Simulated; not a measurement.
# MnCuO2 (C2/m): which magnetic order lies lowest, part 3 of 3

Aim: compare the state of MnCuO2 (C2/m) with parallel moments with one other state at the same geometry.

DFT r²SCAN, scalar-relativistic, plane waves, PAW. The steps go on from the part before.

## (5) Seeking zero pressure in the chosen order

Contents of input.yaml:

```yaml
crystal:
  lattice:
    - [1.4166272084, 2.8884890602, -5.6923668503]
    - [1.4166272084, -2.8884890602, -5.6923668503]
    - [-5.5976239948, 0.0, -0.0066043268]
  atoms:
    - { symbol: Mn, position: [0.0, 0.0, 0.0], spin: 3.61 }
    - { symbol: Cu, position: [-0.25, -0.25, -0.5], spin: 0.05 }
    - { symbol: O, position: [-0.4100034922, -0.4100034922, -0.5931830296] }
    - { symbol: O, position: [-0.0899965078, -0.0899965078, -0.4068169704] }
    - { symbol: Mn, position: [0.75, 0.25, 0.5], spin: 3.61 }
    - { symbol: Cu, position: [0.5, 0.0, 0.0], spin: 0.05 }
    - { symbol: O, position: [0.3399965078, -0.1600034922, -0.0931830296] }
    - { symbol: O, position: [0.6600034922, 0.1600034922, 0.0931830296] }
    - { symbol: Mn, position: [0.25, 0.75, 0.5], spin: -3.61 }
    - { symbol: Cu, position: [0.0, 0.5, 0.0], spin: -0.05 }
    - { symbol: O, position: [-0.1600034922, 0.3399965078, -0.0931830296] }
    - { symbol: O, position: [0.1600034922, 0.6600034922, 0.0931830296] }
    - { symbol: Mn, position: [0.5, 0.5, 0.0], spin: -3.61 }
    - { symbol: Cu, position: [0.25, 0.25, -0.5], spin: -0.05 }
    - { symbol: O, position: [0.0899965078, 0.0899965078, -0.5931830296] }
    - { symbol: O, position: [0.4100034922, 0.4100034922, -0.4068169704] }
basis:
  ecutwfc: 500
  ecutrho_ratio: 4
kpoints:
  mp_grid: { grid: [6, 6, 4] }
hamiltonian:
  xc: r2scan
scf:
  occupations: { method: gaussian, width: 0.05 }
output:
  forces: true
  stress: true
  eigenvalues: true
  populations: true
magnetization:
  spin_polarized: true
relax:
  f_tol: 0.01
  max_steps: 30
  cell: { stress_tol: 0.05 }
checkpoint:
  read: start.run
  write: ck
  compress: false
  write_wavefunctions: false
  write_every: 100000
```

It reads its starting density from start.run, saved by an earlier run on this cell.

Launch:

```
> dft run input.yaml --threads 4 --pin off --max-ram 10240MiB --backend cpu --events-out ev --progress --plain --runs-dir out
```

Log:

```text
Warning: checkpoint.read: spin seed differs: saved 18c1d2781b37…, current 0c274f85cca8…; the loaded state replaces the seed-built initial guess (but the starting_ns of a DFT+U solve that opens without the state's occupation matrices), so the run may converge into the producing seed's basin, or, where the symmetry group that follows from this deck's starting moments and starting_ns does not hold the saved magnetisation, lose that magnetisation at its first build. Where atoms have moved since the state was saved, this difference can also decide whether moments are moved with them. A self-consistent run of this deck without the state starts from its starting moments and, under a DFT+U term, its starting_ns
Warning: RAYON_NUM_THREADS=4 ignored (pool sized by the plan → 4); use --threads N
Engine: dft, aarch64-unknown-linux-gnu
Pseudopotentials: kind: paw
Pseudopotential: Mn, paw, valence charge 15, recommended cutoff 500 eV (meta_gga), Mn.paw
Pseudopotential: Cu, paw, valence charge 19, recommended cutoff 500 eV (meta_gga), Cu.paw
Pseudopotential: O, paw, valence charge 6, recommended cutoff 500 eV (meta_gga), O.paw
Functional definition: r2SCAN
  parameter k0 = 0.174
  parameter k1 = 0.065
  parameter a1 = 4.9479
  exchange = r2scan_x(k0 = k0, k1 = k1, a1 = a1)
  correlation = r2scan_c
Crystal: 16 atoms, lattice volume = 184.130 Å³
Basis set: ecut = 500 eV, 4667 PW (Γ), exchange–correlation on 192×192×180 points (64 copies of the dense FFT grid, shifted against one another)
Bands: 120, of which v1, the nominal top of the filled ones, is band 92 counted from 1 (91 counted from 0)
Symmetry: 2 space group operations
Space group: Cc (ITA 9), of the structure as read, at distance tolerance 5.7e-5 Å
Magnetic group: BNS 9.41 (UNI 48), of the structure as read, at distance tolerance 5.7e-5 Å
k-points: 47 of 144 (time reversal used)
Non-local potential: Mn, projectors of the file, l = 0: 3, l = 1: 2, l = 2: 3, l = 3: 1
Non-local potential: Cu, projectors of the file, l = 0: 3, l = 1: 2, l = 2: 3, l = 3: 1
Non-local potential: O, projectors of the file, l = 0: 2, l = 1: 2, l = 2: 1
PAW form: soft (Blöchl's): semilocal exchange-correlation on the pseudo side does not see the compensation charge
PAW frozen core: Mn, regenerated for the run's functional (the file was generated under x = pbe(κ = 0.804, μ = 0.2195149727645171), c = pbe(β = 0.06672455060314922))
PAW frozen core: Cu, regenerated for the run's functional (the file was generated under x = pbe(κ = 0.804, μ = 0.2195149727645171), c = pbe(β = 0.06672455060314922))
PAW frozen core: O, regenerated for the run's functional (the file was generated under x = pbe(κ = 0.804, μ = 0.2195149727645171), c = pbe(β = 0.06672455060314922))
PAW one-centre angular grid: Mn, 590 points (default); XC on 160 Gauss nodes
PAW one-centre angular grid: Cu, 590 points (default); XC on 160 Gauss nodes
PAW one-centre angular grid: O, 302 points (default); XC on 160 Gauss nodes
Initial density: read from a saved state, or passed on in memory by an earlier SCF of this step, an earlier step, the calling program or the single point that the run made first
Stability of the state it starts from, as read at its close in the collinear treatment: not read, because the mixer in use, unlike msr1, does not test its closes by its own steps (another_mixer); its run was given moments
Starting moments: Σ|m| = 14.64 μB on 8 of 16 sites; this step starts from the density that it was given
Initial wavefunctions: pseudopotential atomic-orbital guess
Functional: x = r2scan, c = r2scan; τ floored in thin density (d = 2e-4 eV/Å³)
the translation (0.5, 0.5, 0) carries every atom to within crystal.symmetry.tolerance of an atom of its element with the starting moment reversed, but both spin channels are solved: the run starts from a saved state that isn't shown to keep it, or this solve from the single point that its walk made first
iter 1 solved again at ethr=9.66e-8 eV; its pass at ethr=3.10e-3 eV (dr2=1.78e-4 eV) is discarded
SCF iter   1: F=—  HF=-46693.097702 eV  |F-HF|=—  |Δ(HF+E_count)|=         —  Δρ=2.44e-6 (↑2.44e-6 ↓2.44e-6)  dr2=2.67e-8  dr2_τ=6.57e-10  dr2_m=2.73e-9  M=0.000 μB ∫|m|=16.022 μB  β_m=0.30  ethr=9.66e-8  ⟨swp⟩=3.0  Hψ=69200  notcnv=0
eigensolver tolerance schedule: the retry pair's looser diagonalisation over-reported the residual by 6663.70 of it (diagonalisation noise at 0.26 of the residual, at the tolerance the schedule requests for it); recorded, not acted on — ethr = c·dr2/N_el stays at c = 1.0e-1
preconditioner: auto → Resta (q_TF=auto, 2.728 Å⁻¹)  ε∞=7.8  [insulator: Δε(μ)=1.029 eV  Ē_g=11.506 eV  σ=0.050 eV  W_gap=1.00  n_scr=64 (ndim 8)  ℏωp=30.0 eV  f_vac=0.029  D(μ)=0.00/eV (n_scr^D=0)  ε∞_Penn≈7.8]
spin=Collinear: Resta preconditioning applied to the charge; magnetization (m = ρ↑ − ρ↓) channel mixes plain (no charge-response kernel on spin).
SCF iter   2: F=—  HF=-46693.097521 eV  |F-HF|=—  |Δ(HF+E_count)|=   1.81e-4  Δρ=1.85e-6 (↑1.85e-6 ↓1.85e-6)  dr2=1.31e-8  dr2_τ=2.36e-10  dr2_m=1.68e-9  M=0.000 μB ∫|m|=16.022 μB  β_m=0.30  ethr=1.45e-11  ⟨swp⟩=7.4  Hψ=43265  notcnv=0  κ⁻¹=1.0e0(r=1)
SCF iter   3: F=-46693.097521 eV  HF=-46693.097521 eV  |F-HF|=1.92e-9  |Δ(HF+E_count)|=   3.06e-9  Δρ=1.02e-6 (↑1.02e-6 ↓1.02e-6)  dr2=4.09e-9  dr2_τ=9.52e-11  dr2_m=6.64e-10  M=0.000 μB ∫|m|=16.022 μB  ethr=7.12e-12  ⟨swp⟩=2.0  Hψ=29379  notcnv=0
SCF 1 converged in 3 iterations: F = -46693.097521 eV  dr2 = 4.09e-9
relax step   1: F+E_penalty+E_count = -46693.09752083 eV  Δ(F+E_penalty+E_count) = +0.000e0 eV  max|allowed force component| = 7.262e-2 eV/Å  Δτ_max = 0.0000 Å  P = -0.855 GPa  Ω = 184.130 Å³  (3 SCF iters, dr2 threshold 1.00e-7 eV, accepted)
[... 16 lines left out ...]
relax step   2: F+E_penalty+E_count = -46693.10403105 eV  Δ(F+E_penalty+E_count) = -6.510e-3 eV  max|allowed force component| = 5.539e-2 eV/Å  Δτ_max = 0.0076 Å  P = -0.366 GPa  Ω = 183.488 Å³  energy of the carried Pulay correction = +5.647e-4 eV  (7 SCF iters, dr2 threshold 1.60e-6 eV, accepted)
[... 13 lines left out ...]
relax step   3: F+E_penalty+E_count = -46693.10661954 eV  Δ(F+E_penalty+E_count) = -2.588e-3 eV  max|allowed force component| = 1.192e-2 eV/Å  Δτ_max = 0.0034 Å  P = +0.071 GPa  Ω = 183.126 Å³  energy of the carried Pulay correction = +8.831e-4 eV  (6 SCF iters, dr2 threshold 1.60e-6 eV, accepted)
[... 13 lines left out ...]
relax step   4: F+E_penalty+E_count = -46693.10667962 eV  Δ(F+E_penalty+E_count) = -6.008e-5 eV  max|allowed force component| = 3.985e-3 eV/Å  Δτ_max = 0.0016 Å  P = +0.027 GPa  Ω = 183.265 Å³  energy of the carried Pulay correction = +7.607e-4 eV  (7 SCF iters, dr2 threshold 8.28e-8 eV, accepted)
[... 13 lines left out ...]
relax step   5: F+E_penalty+E_count = -46693.10667559 eV  Δ(F+E_penalty+E_count) = +4.027e-6 eV  max|allowed force component| = 1.282e-3 eV/Å  Δτ_max = 0.0013 Å  P = +0.007 GPa  Ω = 183.312 Å³  energy of the carried Pulay correction = +7.195e-4 eV  (7 SCF iters, dr2 threshold 1.07e-8 eV, accepted)
[... 14 lines left out ...]
relax step   6: F+E_penalty+E_count = -46693.10591339 eV  Δ(F+E_penalty+E_count) = +7.622e-4 eV  max|allowed force component| = 1.293e-3 eV/Å  Δτ_max = 0.0000 Å  P = +0.007 GPa  Ω = 183.312 Å³  stress off target by 3.81e-2 GPa  SCF on the basis re-selected at this cell (its energy is not comparable with the rows above)  (8 SCF iters)
basis re-selected at this cell: Δ(F+E_penalty+E_count) = +7.622e-4 eV, ΔP = +0.000 GPa vs the last step (what re-selecting the basis moved, of the pressure what is left beyond the Pulay correction that the steps carried, after the strain that the cell walked since its last selection, with what the two solves' SCF thresholds leave and, on support functions, any second-order correction that the steps lacked; it is no measure of the basis error at this ecutwfc). This SCF's stress stands 3.81e-2 GPa from its target on what of the cell is left free (relax.cell.stress_tol is 5.00e-2 GPa) and its largest allowed force component is 1.29e-3 eV/Å (relax.f_tol is 1.00e-2 eV/Å): within both
SCF converged after 8 iterations
Stability not checked: this state was not tested for a lower state beside it, because the mixer in use, unlike msr1, does not test its closes by its own steps (another_mixer; see scf.mixing.algorithm and scf.lower_state_search)
Magnetization: 0.0000 μB (92.0000 up, 92.0000 down)
Absolute magnetization: 16.0445 μB (∫|ρ↑−ρ↓|, with the PAW one-centre terms)
Spin contamination: 8.0441 ħ² per cell (⟨S²⟩ above its minimum at these occupations)
Per-site moments (μB) at R_I (Å): [(3.2649729069083357, 0.7936019038487323), (1.8542998440350303e-9, 0.7527454106537295), (-0.04236636205881619, 0.7527454121176473), (0.042366361413958366, 0.7527454106537295), (3.2649729069083366, 0.7936019038487326), (1.8543001333215045e-9, 0.7527454106537298), (-0.04236636205881562, 0.752745412117648), (0.04236636141395809, 0.7527454106537298), (-3.2649729076876044, 0.7936019040812405), (-1.9780878605179674e-9, 0.7527454128154246), (0.04236636221569817, 0.7527454141247871), (-0.04236636136826478, 0.7527454128154246), (-3.264972907687607, 0.7936019040812405), (-1.9780884179720023e-9, 0.7527454128154236), (0.04236636221569852, 0.7527454141247875), (-0.0423663613682656, 0.7527454128154236)]
Free energy (F): -46693.105913 eV
Harris-Foulkes:  -46693.105913 eV  (|F-HF|=2.91e-11)
Internal energy: -46693.105913 eV  (E = F + TS)
E sigma→0 (E₀):  -46693.105913 eV
Fermi energy:    11.141045 eV
--- Per-component energies (eV) ---
  E_band       = -3223.916171
  E_kinetic    = 3798.607541
  E_local      = -30556.109869  (includes V_loc(G=0)·N_el)
  E_nonlocal   = 2971.440403
  E_hartree    = 12971.131587
  E_xc         = -1348.154558
  E_vxc        = -1967.811918  (∫ρ·V_xc dr)
  E_paw        = -13252.157109  (= ΣΔE_a)
  E_vpaw       = -3543.577468  (= ΣTr[D̂ρ^β])
  E_aug_tail   = 0.008500  (compensation charges beyond the density's cutoff)
  E_vtau       = 131.264531  (kinetic-family band-sum trace: ∫τ·v_τ [+ j·A + Jᵃ·Aᵃ] dr)
  E_ewald      = -21275.280277
  E_core_change = -2.592132  (= ΣΔE_core)
  E_smearing   = -0.000000  (= −TS)
  E_closure    = 0.000000  (closes the sum)
  Σ components = -46693.105913   (vs F -46693.105913, Δ=0.00e0)
--- Forces (eV/Å), atoms counted from 1 ---
  atom   1  Mn     0.00000010    -0.00106754    -0.00000009
  atom   2  Cu     0.00000008     0.00000979     0.00000005
  atom   3  O     -0.00055076    -0.00058679    -0.00129259
  atom   4  O      0.00055057    -0.00058676     0.00129265
  atom   5  Mn     0.00000010     0.00106754    -0.00000009
  atom   6  Cu     0.00000008    -0.00000979     0.00000005
  atom   7  O     -0.00055076     0.00058679    -0.00129259
  atom   8  O      0.00055057     0.00058676     0.00129265
  atom   9  Mn     0.00000009     0.00106758    -0.00000008
  atom  10  Cu     0.00000009    -0.00000978     0.00000004
  atom  11  O     -0.00055076     0.00058679    -0.00129264
  atom  12  O      0.00055059     0.00058678     0.00129265
  atom  13  Mn     0.00000009    -0.00106758    -0.00000008
  atom  14  Cu     0.00000009     0.00000978     0.00000004
  atom  15  O     -0.00055076    -0.00058679    -0.00129264
  atom  16  O      0.00055059    -0.00058678     0.00129265
  max |Σ_I F_I| component: 2.56e-10 eV/Å
--- Stress (GPa, compression-positive) ---
       -0.015194       0.000000      -0.021871
        0.000000       0.007389      -0.000000
       -0.021901      -0.000000       0.029121
  P = ⅓ Tr σ = 0.0071 GPa (0.071 kbar)
--- Band table (eV; the first three rows and the last of 94) ---
  k-point 0 ↑: bands = ["-104.8951", "-104.8948", "-104.8942", "-104.8942", "-74.6229", "-74.6210", "-69.3278", "-69.3254", "-60.8933", "-60.8928", "-60.8921", "-60.8921", "-60.6958", "-60.6956", "-60.6837", "-60.6826", "-60.6335", "-60.6292", "-60.6291", "-60.6280", "-42.1111", "-42.1069", "-42.0939", "-42.0916", "-42.0765", "-42.0540", "-37.1645", "-37.1587", "-37.1512", "-37.1432", "-36.1681", "-36.1485", "-10.4349", "-9.6791", "-9.3276", "-9.3217", "-9.1900", "-9.1697", "-9.1212", "-9.0504", "2.5200", "2.8603", "3.7908", "3.7917", "3.8415", "3.8921", "4.4472", "4.7414", "4.7715", "4.8108", "4.8431", "5.1395", "5.2985", "5.3776", "5.3778", "5.8232", "5.8690", "6.1034", "6.1977", "6.5931", "6.7085", "7.0676", "7.1000", "7.4738", "7.7108", "7.7423", "7.8304", "7.9529", "7.9780", "8.0007", "8.0994", "8.1398", "8.5209", "8.5506", "8.5767", "8.7302", "8.8126", "8.9149", "8.9334", "8.9525", "8.9732", "8.9830", "9.1544", "9.2056", "9.2747", "9.3826", "9.4032", "9.8141", "10.2417", "10.3028", "10.3108", "10.3654", "12.3296", "12.4301", "12.6654", "13.1138", "13.2018", "13.2021", "13.2195", "13.2792", "13.5664", "13.7388", "14.1219", "14.3454", "14.3943", "14.4849", "15.0876", "15.1100", "17.2222", "17.5988", "18.5497", "18.5740", "19.6056", "20.5833", "20.5969", "20.6730", "21.4730", "21.6143", "22.5450", "22.6526"]
[... 3 lines left out ...]
--- Relaxed structure (5 steps of the walk, 5 accepted, 1 SCFs on fresh bases) ---
  F+E_penalty+E_count = -46693.10591339 eV   max|allowed force component| = 1.293e-3 eV/Å   (the final SCF, on the basis selected at the relaxed cell)
  cell:  # Å, volume = 183.3120 Å³
    - [1.4091915795052719, 2.8714969656715237, -5.696474741990517]
    - [1.4091915795052719, -2.8714969656715237, -5.696474741990517]
    - [-5.599756861918458, 0.0, -0.01445175886884064]
  atoms:
    - { symbol: Mn, position: [0.0018325330250845199, -0.0018325330470670468, 2.535406315313112e-10] }
    - { symbol: Cu, position: [-0.2513097798725264, -0.2486902198616817, -0.4999999966499964] }
    - { symbol: O, position: [-0.4115094417747094, -0.40838827853076237, -0.5923802904145818] }
    - { symbol: O, position: [-0.09161172178609171, -0.08849055759605268, -0.4076197134761162] }
    - { symbol: Mn, position: [0.7481674669529329, 0.25183253302508446, 0.5000000002535405] }
    - { symbol: Cu, position: [0.5013097801383183, -0.0013097798725264787, 3.350003580093741e-9] }
    - { symbol: O, position: [0.34161172146923746, -0.16150944177470952, -0.09238029041458187] }
    - { symbol: O, position: [0.6615094424039474, 0.1583882782139085, 0.09238028652388376] }
    - { symbol: Mn, position: [0.24816746693100283, 0.7518325330752769, 0.5000000001513596] }
    - { symbol: Cu, position: [0.0013097793239678635, 0.49869022052022166, 4.071279341433254e-9] }
    - { symbol: O, position: [-0.15838827903581532, 0.3384905575047977, -0.09238029119081433] }
    - { symbol: O, position: [0.16150944261021763, 0.6583882785141378, 0.09238028725532936] }
    - { symbol: Mn, position: [0.501832533075277, 0.49816746693100294, 1.5135970254931408e-10] }
    - { symbol: Cu, position: [0.24869022052022172, 0.2513097793239678, -0.4999999959287207] }
    - { symbol: O, position: [0.08849055750479773, 0.09161172096418471, -0.5923802911908143] }
    - { symbol: O, position: [0.4083882785141377, 0.4115094426102175, -0.40761971274467057] }
--- Löwdin populations: 16 sites ---
  site symbol       q [e]    m [muB]
     0     Mn     13.6044     3.7277
     1     Cu     18.3932    -0.0000
     2      O      6.9098    -0.0521
     3      O      6.9098     0.0521
     4     Mn     13.6044     3.7277
     5     Cu     18.3932    -0.0000
     6      O      6.9098    -0.0521
     7      O      6.9098     0.0521
     8     Mn     13.6044    -3.7277
     9     Cu     18.3932     0.0000
    10      O      6.9098     0.0521
    11      O      6.9098    -0.0521
    12     Mn     13.6044    -3.7277
    13     Cu     18.3932     0.0000
    14      O      6.9098     0.0521
    15      O      6.9098    -0.0521
  spilling = 0.003975 (of n_electrons = 184.000000)
```

Wall time 14 min (4 threads of Arm Neoverse V1, shared host); peak memory 2.5 GiB.

Relaxation path:

```csv
step,energy from step 1 (meV/atom),largest force component (eV/Å),pressure (GPa),volume (Å³/atom)
1,0.0,0.073,-0.85,11.508
2,-0.4,0.055,-0.37,11.468
3,-0.6,0.012,0.07,11.445
4,-0.6,0.004,0.03,11.454
5,-0.6,0.001,0.01,11.457
6,-0.5,0.001,0.01,11.457
```

Step 1 is the start. 

Read off: volume 11.457 Å³/atom, pressure 0.01 GPa, mesh gap 1.09 eV, moments in the atoms' spheres Mn 3.26, -3.26 μB.

## (6) Summary of results

The summary covers parts 1 to 3.

```
                  quantity                                                 value
              orders tried                                                     2
                    lowest  antiferromagnetic, propagation vector (1, -1/2, 1/2)
      largest moment there                                               3.28 μB
             next above it                          ferromagnetic, 10.8 meV/atom
volume in the chosen order                             11.46 Å³/atom at 0.01 GPa
```

What this shows: Of the orders that kept their pattern, the lowest is: antiferromagnetic, propagation vector (1, -1/2, 1/2). The next lies 10.8 meV/atom higher. Only these orders were tried, at zero temperature; the one found in experiment may not be among them.
